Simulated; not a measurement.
**La2O3: a La vacancy**

What does a La vacancy do to the electrons of La2O3 (P-3m1 host)? The defect is relaxed in a supercell and its densities are compared with the perfect crystal's.

Computed with an electronic-structure code (DFT PBE, scalar-relativistic, plane waves, PAW, unless a step's input says otherwise).

## 1. The starting structure

Symmetry: P-3m1, No. 164, trigonal system. Conventional cell: a = 3.931 Å, b = 3.931 Å, c = 6.112 Å, α = 90.00°, β = 90.00°, γ = 120.00°. La (site symmetry 3m) is surrounded by 7 O at 2.36 to 2.72 Å. Around O (site symmetry 3m) lie 4 La at 2.36 to 2.44 Å. Around O (site symmetry -3m) lie 6 La at 2.72 Å.

Structure file:

```xyz
60
Lattice="-5.8962 3.4042 6.1120 5.8962 -3.4042 6.1120 5.8962 10.2125 -6.1120" Properties=species:S:1:pos:R:3 pbc="T T T"
La    1.9654    1.1347    4.6070
La   -3.9308    4.5389    4.6070
La    0.0000    4.5389    4.6070
La    5.8962    1.1347    4.6070
La    3.9308    4.5389   -1.5050
La    3.9308    4.5389    4.6070
La    1.9654    7.9430   -1.5050
La    1.9654    7.9430    4.6070
La    5.8962    7.9430    4.6070
La    5.8962    7.9430   -1.5050
La    3.9308   -2.2694    4.6070
La   -1.9654    1.1347    4.6070
La    0.0000    2.2694    1.5050
La    0.0000    2.2694    7.6169
La    3.9308    2.2694    7.6169
La    3.9308    2.2694    1.5050
La    1.9654    5.6736    7.6169
La    1.9654    5.6736    1.5050
La    5.8962    5.6736    1.5050
La    0.0000    9.0777    1.5050
La    3.9308    9.0777    1.5050
La    9.8269    5.6736    1.5050
La   -3.9308    2.2694    7.6169
La    1.9654   -1.1347    7.6169
O     1.9654    1.1347    2.1643
O     1.9654    1.1347    8.2762
O     0.0000    4.5389    2.1643
O     5.8962    1.1347    2.1643
O    -1.9654    7.9430    2.1643
O     3.9308    4.5389    2.1643
O     7.8616    4.5389    2.1643
O     1.9654    7.9430    2.1643
O     5.8962    7.9430    2.1643
O     5.8962    7.9430   -3.9476
O    -1.9654    1.1347    8.2763
O    -1.9654    1.1347    2.1643
O     0.0000    2.2694    3.9477
O     0.0000    2.2694   10.0596
O    -1.9654    5.6736    3.9477
O     3.9308    2.2694    3.9477
O     7.8616    2.2694    3.9477
O     1.9654    5.6736    3.9477
O     5.8962    5.6736    3.9477
O     0.0000    9.0777    3.9477
O     3.9308    9.0777    3.9477
O     3.9308    9.0777   -2.1643
O     1.9654   -1.1347    3.9477
O     1.9654   -1.1347   10.0596
O     0.0000    0.0000    0.0000
O     0.0000    0.0000    6.1120
O     3.9308    0.0000    6.1119
O    -1.9654    3.4042    6.1119
O     1.9654    3.4041    6.1120
O     1.9654    3.4041    0.0000
O     5.8962    3.4042    0.0000
O     0.0000    6.8083    0.0000
O     3.9308    6.8083    0.0000
O     3.9308    6.8083    6.1119
O     1.9654   10.2125    0.0000
O     7.8616    6.8083    0.0000
```

The runs take a perfect supercell of 60 atoms; the defect goes to fractional position (0.377, 0.543, 0.167).

## 2. The perfect supercell

Input file input.yaml:

```yaml
crystal:
  lattice:
    - [-5.896167, 3.404153, 6.111954]
    - [5.896167, -3.404153, 6.111954]
    - [5.896167, 10.21246, -6.111953]
  atoms:
    - { symbol: La, position: [0.376882, 0.543548, 0.166667] }
    - { symbol: La, position: [0.876882, 0.043548, 0.166667] }
    - { symbol: La, position: [0.710216, 0.376882, 0.333333] }
    - { symbol: La, position: [0.210216, 0.876882, 0.333333] }
    - { symbol: La, position: [0.043549, 0.210215, 0.5] }
    - { symbol: La, position: [0.543549, 0.710215, 0.5] }
    - { symbol: La, position: [0.376882, 0.043548, 0.666667] }
    - { symbol: La, position: [0.876882, 0.543548, 0.666667] }
    - { symbol: La, position: [0.710216, 0.876882, 0.833333] }
    - { symbol: La, position: [0.210216, 0.376882, 0.833333] }
    - { symbol: La, position: [0.043549, 0.710215, 0.0] }
    - { symbol: La, position: [0.543549, 0.210215, 0.0] }
    - { symbol: La, position: [0.289784, 0.123118, 0.166667] }
    - { symbol: La, position: [0.789784, 0.623118, 0.166667] }
    - { symbol: La, position: [0.623118, 0.956452, 0.333333] }
    - { symbol: La, position: [0.123118, 0.456452, 0.333333] }
    - { symbol: La, position: [0.956451, 0.789785, 0.5] }
    - { symbol: La, position: [0.456451, 0.289785, 0.5] }
    - { symbol: La, position: [0.289784, 0.623118, 0.666667] }
    - { symbol: La, position: [0.789784, 0.123118, 0.666667] }
    - { symbol: La, position: [0.623118, 0.456452, 0.833333] }
    - { symbol: La, position: [0.123118, 0.956452, 0.833333] }
    - { symbol: La, position: [0.956451, 0.289785, 0.0] }
    - { symbol: La, position: [0.456451, 0.789785, 0.0] }
    - { symbol: O, position: [0.177054, 0.343721, 0.166667] }
    - { symbol: O, position: [0.677054, 0.843721, 0.166667] }
    - { symbol: O, position: [0.510388, 0.177055, 0.333333] }
    - { symbol: O, position: [0.010388, 0.677055, 0.333333] }
    - { symbol: O, position: [0.843721, 0.010388, 0.5] }
    - { symbol: O, position: [0.343721, 0.510388, 0.5] }
    - { symbol: O, position: [0.177054, 0.843721, 0.666667] }
    - { symbol: O, position: [0.677054, 0.343721, 0.666667] }
    - { symbol: O, position: [0.510388, 0.677055, 0.833333] }
    - { symbol: O, position: [0.010388, 0.177055, 0.833333] }
    - { symbol: O, position: [0.843721, 0.510388, 0.0] }
    - { symbol: O, position: [0.343721, 0.010388, 0.0] }
    - { symbol: O, position: [0.489612, 0.322945, 0.166667] }
    - { symbol: O, position: [0.989612, 0.822945, 0.166667] }
    - { symbol: O, position: [0.822946, 0.156279, 0.333333] }
    - { symbol: O, position: [0.322946, 0.656279, 0.333333] }
    - { symbol: O, position: [0.156279, 0.989612, 0.5] }
    - { symbol: O, position: [0.656279, 0.489612, 0.5] }
    - { symbol: O, position: [0.489612, 0.822945, 0.666667] }
    - { symbol: O, position: [0.989612, 0.322945, 0.666667] }
    - { symbol: O, position: [0.822946, 0.656279, 0.833333] }
    - { symbol: O, position: [0.322946, 0.156279, 0.833333] }
    - { symbol: O, position: [0.156279, 0.489612, 0.0] }
    - { symbol: O, position: [0.656279, 0.989612, 0.0] }
    - { symbol: O, position: [0.0, 0.0, 0.0] }
    - { symbol: O, position: [0.5, 0.5, 0.0] }
    - { symbol: O, position: [0.333333, 0.833333, 0.166667] }
    - { symbol: O, position: [0.833333, 0.333333, 0.166667] }
    - { symbol: O, position: [0.666667, 0.666667, 0.333333] }
    - { symbol: O, position: [0.166667, 0.166667, 0.333333] }
    - { symbol: O, position: [0.0, 0.5, 0.5] }
    - { symbol: O, position: [0.5, 0.0, 0.5] }
    - { symbol: O, position: [0.333333, 0.333333, 0.666667] }
    - { symbol: O, position: [0.833333, 0.833333, 0.666667] }
    - { symbol: O, position: [0.666667, 0.166667, 0.833333] }
    - { symbol: O, position: [0.166667, 0.666667, 0.833333] }
basis:
  ecutwfc: 420
  fft_grid_basis: typed
kpoints:
  mp_grid: { grid: [2, 2, 2] }
hamiltonian:
  xc: pbe
  pseudopotentials: { kind: paw }
scf:
  occupations: { method: gaussian, width: 0.05 }
output:
  forces: true
  stress: false
  eigenvalues: true
  bader: false
  write_density: true
  volumetric_format: npy
```

The run is started by

```console
$ dft run input.yaml --threads 8 --pin off --max-ram 16384MiB --backend cpu --events-out ev --progress --plain --runs-dir out
```

The log of the run (excerpt; [...] marks lines left out):

```text
Warning: the atoms were moved onto the symmetric positions of the space group found under crystal.symmetry.tolerance 1.0e-5 (fractional; no operation is sought that the atoms, as they stand in a round, miss by more than twice it, and no atom is moved by as much as it), and the run uses [...]
Warning: RAYON_NUM_THREADS=8 ignored (pool sized by the plan → 8); use --threads N
[...]
Pseudopotentials: kind: paw
Pseudopotential: La, paw, valence charge 11, recommended cutoff 420 eV (normal), La.paw
Pseudopotential: O, paw, valence charge 6, recommended cutoff 420 eV (normal), O.paw
Functional definition: PBE
[...]
Crystal: 60 atoms, lattice volume = 981.407 Å³
Basis set: ecut = 420 eV, 19233 PW (Γ), exchange–correlation on 128×128×180 points (8 copies of the dense FFT grid, shifted against one another)
[...]
SCF iter   1: F=—  HF=-170544.702946 eV  |F-HF|=—  |Δ(HF+E_count)|=         —  Δρ=2.32e-3  dr2=5.45e-2  ethr=1.77e-3  ⟨swp⟩=6.8  Hψ=8149  notcnv=0
[...]
SCF iter   8: F=-170544.721494 eV  HF=-170544.721493 eV  |F-HF|=4.39e-8  |Δ(HF+E_count)|=   4.08e-7  Δρ=1.28e-6  dr2=2.43e-8  ethr=2.08e-11  ⟨swp⟩=12.3  Hψ=7766  notcnv=0
[...]
SCF converged after 8 iterations
Free energy (F): -170544.721494 eV
[...]
E sigma→0 (E₀):  -170544.721494 eV
Fermi energy:    11.633116 eV
[...]
--- Forces (eV/Å), atoms counted from 1 ---
  atom   1  La     0.00008435    -0.00004870     0.01625516
  atom   2  La     0.00008435    -0.00004870     0.01625516
  atom   3  La     0.00008435    -0.00004870     0.01625516
  atom   4  La     0.00008435    -0.00004870     0.01625516
  atom   5  La     0.00008435    -0.00004870     0.01625516
  atom   6  La     0.00008435    -0.00004870     0.01625516
  atom   7  La     0.00008435    -0.00004870     0.01625516
  atom   8  La     0.00008435    -0.00004870     0.01625516
[...]
--- Band table (eV; the first three rows and the last of 6) ---
[...]
```

It took 34 s on 8 threads of Intel Xeon at 2.50GHz (Skylake/Cascade Lake), shared host; peak memory 8.7 GiB.

## 3. Relaxing the defect cell

Atoms within 3.2 Å of the site are nudged at random by about 0.03 Å, and the nearest get small starting moments, so that symmetry and spin can break.

input.yaml: that of step 2 with these lines changed.

```diff
@@ -6,3 +6,2 @@
   atoms:
-    - { symbol: La, position: [0.376882, 0.543548, 0.166667] }
     - { symbol: La, position: [0.876882, 0.043548, 0.166667] }
@@ -30,3 +29,3 @@
     - { symbol: La, position: [0.456451, 0.789785, 0.0] }
-    - { symbol: O, position: [0.177054, 0.343721, 0.166667] }
+    - { symbol: O, position: [0.1820246184, 0.3452301634, 0.165849222], spin: 0.5 }
     - { symbol: O, position: [0.677054, 0.843721, 0.166667] }
@@ -42,6 +41,6 @@
     - { symbol: O, position: [0.343721, 0.010388, 0.0] }
-    - { symbol: O, position: [0.489612, 0.322945, 0.166667] }
+    - { symbol: O, position: [0.4870226152, 0.3206607289, 0.1639288661], spin: 0.5 }
     - { symbol: O, position: [0.989612, 0.822945, 0.166667] }
     - { symbol: O, position: [0.822946, 0.156279, 0.333333] }
-    - { symbol: O, position: [0.322946, 0.656279, 0.333333] }
+    - { symbol: O, position: [0.3185615731, 0.656513615, 0.3306922765], spin: 0.5 }
     - { symbol: O, position: [0.156279, 0.989612, 0.5] }
@@ -52,9 +51,9 @@
     - { symbol: O, position: [0.322946, 0.156279, 0.833333] }
-    - { symbol: O, position: [0.156279, 0.489612, 0.0] }
+    - { symbol: O, position: [0.1593255251, 0.4875887606, -0.0011585504], spin: 0.5 }
     - { symbol: O, position: [0.656279, 0.989612, 0.0] }
     - { symbol: O, position: [0.0, 0.0, 0.0] }
-    - { symbol: O, position: [0.5, 0.5, 0.0] }
-    - { symbol: O, position: [0.333333, 0.833333, 0.166667] }
+    - { symbol: O, position: [0.5015724178, 0.4978980912, -0.0013902785] }
+    - { symbol: O, position: [0.3312657629, 0.8305872649, 0.1675815786] }
     - { symbol: O, position: [0.833333, 0.333333, 0.166667] }
-    - { symbol: O, position: [0.666667, 0.666667, 0.333333] }
+    - { symbol: O, position: [0.6690972611, 0.6633546946, 0.3317362358] }
     - { symbol: O, position: [0.166667, 0.166667, 0.333333] }
@@ -66,2 +65,4 @@
     - { symbol: O, position: [0.166667, 0.666667, 0.833333] }
+magnetization:
+  spin_polarized: true
 basis:
@@ -79,5 +80,10 @@
   stress: false
-  eigenvalues: true
+  eigenvalues: false
   bader: false
-  write_density: true
+  write_density: false
   volumetric_format: npy
+  populations: true
+relax:
+  adjacent_minimum: "off"
+  max_steps: 30
+  f_tol: 0.05
```

The run is started by

```console
$ dft run input.yaml --threads 8 --pin off --max-ram 16384MiB --backend cpu --events-out ev --progress --plain --runs-dir out
```

The log of the run:

```text
settings of this run that can trade accuracy for cost: output.eigenvalues: false. Do not mix this run's numbers with those of runs without the same settings; the input reference describes each key
Warning: RAYON_NUM_THREADS=8 ignored (pool sized by the plan → 8); use --threads N
La: projections on atomic orbitals take those of the free atom [Kr 4d10] 4f0 5s2 5p6 5d1 6s2, of charge +0.00 (hamiltonian.pseudopotentials.projection_atoms); the dataset's partial waves leave at most 1.9e-5 of an orbital's norm unspanned inside its sphere
Engine: dft, x86_64-unknown-linux-gnu
[... 4 set-up lines as earlier in the session ...]
  parameter kappa = 0.804
  parameter beta = 0.06672455060314922
  exchange = pbe_x(kappa = kappa, mu = beta*pi^2/3)
  correlation = pbe_c(beta = beta)
Crystal: 59 atoms, lattice volume = 981.407 Å³
Basis set: ecut = 420 eV, 19233 PW (Γ), exchange–correlation on 128×128×180 points (8 copies of the dense FFT grid, shifted against one another)
Bands: 295, of which v1, the nominal top of the filled ones, is band 235 counted from 1 (234 counted from 0)
Symmetry: 1 space group operations
Space group: P1 (ITA 1), of the structure as read, at distance tolerance 9.9e-5 Å
Magnetic group: BNS 1.1 (UNI 1), of the structure as read, at distance tolerance 9.9e-5 Å
k-points: 8
Non-local potential: La, projectors of the file, l = 0: 3, l = 1: 2, l = 2: 2, l = 3: 3
Non-local potential: O, projectors of the file, l = 0: 2, l = 1: 2, l = 2: 1
PAW form: soft (Blöchl's): semilocal exchange-correlation on the pseudo side does not see the compensation charge
PAW one-centre angular grid: La, 590 points (default); XC on 64 Gauss nodes
PAW one-centre angular grid: O, 110 points (default); XC on 64 Gauss nodes
Initial density: superposition of atomic densities (chi_scale 0.1, normalization cell, long waves kept (reshape's long-wave potential 0.44 eV rms))
Starting moments: Σ|m| = 2 μB on 4 of 59 sites
Initial wavefunctions: pseudopotential atomic-orbital guess
Functional: x = pbe(κ = 0.804, μ = 0.2195149727645171), c = pbe(β = 0.06672455060314922)
SCF iter   1: F=—  HF=-164293.428125 eV  |F-HF|=—  |Δ(HF+E_count)|=         —  Δρ=3.94e-2 (↑3.78e-2 ↓3.94e-2)  dr2=8.48e1  dr2_m=2.03e-1  M=1.966 μB ∫|m|=2.220 μB  β_m=0.30  ethr=3.10e-3  ⟨swp⟩=4.4  Hψ=19018  notcnv=0
Mixer restart at iter 1: flushing history
preconditioner: auto → Kerker (q_TF=auto, 2.412 Å⁻¹)  [metal: Δε(μ)=0.044 eV  Ē_g=11.231 eV  σ=0.050 eV  W_gap=0.46  n_scr=236 (ndim 8)  ℏωp=24.4 eV  f_vac=0.003  D(μ)=13.78/eV (n_scr^D=68)]
spin=Collinear: Kerker preconditioning applied to the charge; magnetization (m = ρ↑ − ρ↓) channel mixes plain (no charge-response kernel on spin).
SCF iter   2: F=—  HF=-164283.534075 eV  |F-HF|=—  |Δ(HF+E_count)|=    9.89e0  Δρ=2.37e-2 (↑1.63e-2 ↓2.37e-2)  dr2=2.79e1  dr2_m=5.75e-1  M=3.000 μB ∫|m|=3.107 μB  β_m=0.37  ethr=3.10e-3  ⟨swp⟩=3.9  Hψ=9116  notcnv=0  defer=806
preconditioner: auto → Resta (q_TF=auto, 2.412 Å⁻¹)  ε∞=5.3  [insulator: Δε(μ)=0.205 eV  Ē_g=11.721 eV  σ=0.050 eV  W_gap=1.00  n_scr=236 (ndim 8)  ℏωp=24.4 eV  f_vac=0.002  D(μ)=0.11/eV (n_scr^D=0)  ε∞_Penn≈5.3]
spin=Collinear: Resta preconditioning applied to the charge; magnetization (m = ρ↑ − ρ↓) channel mixes plain (no charge-response kernel on spin).
SCF iter   3: F=—  HF=-164278.956281 eV  |F-HF|=—  |Δ(HF+E_count)|=    4.58e0  Δρ=1.67e-2 (↑1.20e-2 ↓1.67e-2)  dr2=1.33e1  dr2_m=2.44e-1  M=2.898 μB ∫|m|=3.042 μB  β_m=0.43  ethr=3.10e-3  ⟨swp⟩=5.1  Hψ=8676  notcnv=0  defer=843
SCF iter   4: F=—  HF=-164281.013332 eV  |F-HF|=—  |Δ(HF+E_count)|=    2.06e0  Δρ=1.52e-2 (↑7.20e-3 ↓1.52e-2)  dr2=6.48e0  dr2_m=3.43e-1  M=2.996 μB ∫|m|=3.248 μB  β_m=0.46  ethr=2.84e-3  ⟨swp⟩=5.2  Hψ=8626  notcnv=0  defer=857
[... 146 lines left out ...]
    - { symbol: O, position: [0.8437273001217102, 0.5151396535267799, 0.004362949994965434] }
    - { symbol: O, position: [0.34585892270682744, 0.010511592947470949, -0.002704971931819511] }
    - { symbol: O, position: [0.48452086714533915, 0.3173573622469894, 0.1665082287245765] }
    - { symbol: O, position: [0.9798458833592483, 0.8274751809627988, 0.1665175655646196] }
    - { symbol: O, position: [0.8264838255964897, 0.15952402975601648, 0.3316501802882641] }
    - { symbol: O, position: [0.317304767206414, 0.6591163124607224, 0.34057614843959017] }
    - { symbol: O, position: [0.15994715852451563, 0.9882635026970199, 0.5007596707026534] }
    - { symbol: O, position: [0.6596204503895482, 0.48937487524853296, 0.5033307816113108] }
    - { symbol: O, position: [0.49586866494414816, 0.823467359914009, 0.6650383679611214] }
    - { symbol: O, position: [0.9973602405219681, 0.32494882606521847, 0.6679709854486199] }
    - { symbol: O, position: [0.8256959871399516, 0.6540580393550708, 0.8322794890240588] }
    - { symbol: O, position: [0.3227675837765029, 0.15255164370831104, 0.8297012782780437] }
    - { symbol: O, position: [0.14313956775130632, 0.48502554662971836, -0.0076084919195905515] }
    - { symbol: O, position: [0.6613018298401896, 0.9943734318526865, 0.001356604471402012] }
    - { symbol: O, position: [-0.0039085878091513725, -0.02399591129487251, -0.017173136429122868] }
    - { symbol: O, position: [0.5082366566320237, 0.49318670323893204, -0.02215674546137155] }
    - { symbol: O, position: [0.3179812090574158, 0.8703695003970303, 0.1665041362893984] }
    - { symbol: O, position: [0.7993566408550419, 0.348477708794956, 0.1666062756637371] }
    - { symbol: O, position: [0.6969124061364584, 0.6817991119960818, 0.3551530404803199] }
    - { symbol: O, position: [0.17981761577134275, 0.15971346648100032, 0.3502731418233662] }
    - { symbol: O, position: [0.007569088125176182, 0.5019268253730742, 0.49910449250205946] }
    - { symbol: O, position: [0.5075157599492082, 0.0016199817446968436, 0.4999265672232111] }
    - { symbol: O, position: [0.3439164569224416, 0.33418244026549554, 0.6663989174940093] }
    - { symbol: O, position: [0.8439795205569941, 0.8343197864295563, 0.6665968188835555] }
    - { symbol: O, position: [0.6748961724532592, 0.16932843601863123, 0.8339101887091891] }
    - { symbol: O, position: [0.17405189364367843, 0.6681970683925891, 0.8331020292308966] }
--- Löwdin populations: 59 sites ---
  site symbol       q [e]    m [muB]
     0     La     10.0844    -0.0124
     1     La     10.1106    -0.0140
     2     La     10.1078    -0.0093
     3     La     10.1143    -0.0074
     4     La     10.1065    -0.0079
     5     La     10.1062    -0.0057
     6     La     10.1062    -0.0057
     7     La     10.1142    -0.0074
     8     La     10.1065    -0.0079
     9     La     10.1078    -0.0093
    10     La     10.1103    -0.0140
    11     La     10.1229     0.0037
    12     La     10.0606    -0.0144
    13     La     10.0547    -0.0077
    14     La     10.1014    -0.0063
    15     La     10.1350     0.0029
    16     La     10.1247    -0.0085
    17     La     10.1120    -0.0038
    18     La     10.1119    -0.0038
    19     La     10.1350     0.0029
    20     La     10.1247    -0.0085
    21     La     10.1019    -0.0063
    22     La     10.0547    -0.0076
    23      O      6.4984     0.2028
    24      O      6.5077     0.0311
    25      O      6.4936     0.0402
    26      O      6.4939     0.0477
    27      O      6.4986     0.0289
    28      O      6.4968     0.0339
    29      O      6.4974     0.0525
    30      O      6.4975     0.0525
    31      O      6.4987     0.0288
    32      O      6.4968     0.0338
    33      O      6.4941     0.0478
    34      O      6.4935     0.0399
    35      O      6.4718     0.2247
    36      O      6.5092     0.0360
    37      O      6.5215     0.0221
    38      O      6.4913     0.0977
    39      O      6.4966     0.0923
    40      O      6.5055     0.0398
    41      O      6.5150     0.0258
    42      O      6.5150     0.0258
    43      O      6.4966     0.0922
    44      O      6.5055     0.0396
    45      O      6.4912     0.0973
    46      O      6.5214     0.0220
    47      O      6.6012     0.2349
    48      O      6.5938     0.2067
    49      O      6.5925     0.1965
    50      O      6.5877     0.2343
    51      O      6.5938     0.2065
    52      O      6.6013     0.2345
    53      O      6.6618     0.0632
    54      O      6.6586     0.0584
    55      O      6.6621     0.0598
    56      O      6.6621     0.0600
    57      O      6.6619     0.0631
    58      O      6.6586     0.0582
  spilling = 0.002224 (of n_electrons = 469.000000)
settings of this run that can trade accuracy for cost: output.eigenvalues: false. Do not mix this run's numbers with those of runs without the same settings; the input reference describes each key
```

Wall time 24 min (8 threads of Intel Xeon at 2.50GHz (Skylake/Cascade Lake), shared host); peak memory 12 GiB.

```csv
step,energy from step 1 (eV),largest force component (eV/Å)
1,0.000,1.056
2,-0.782,0.366
3,-0.958,0.502
4,-1.117,0.217
5,-1.204,0.181
6,-1.270,0.142
7,-1.293,0.117
8,-1.314,0.064
9,-1.316,0.023
```

(Continued in part 2 of 3.)
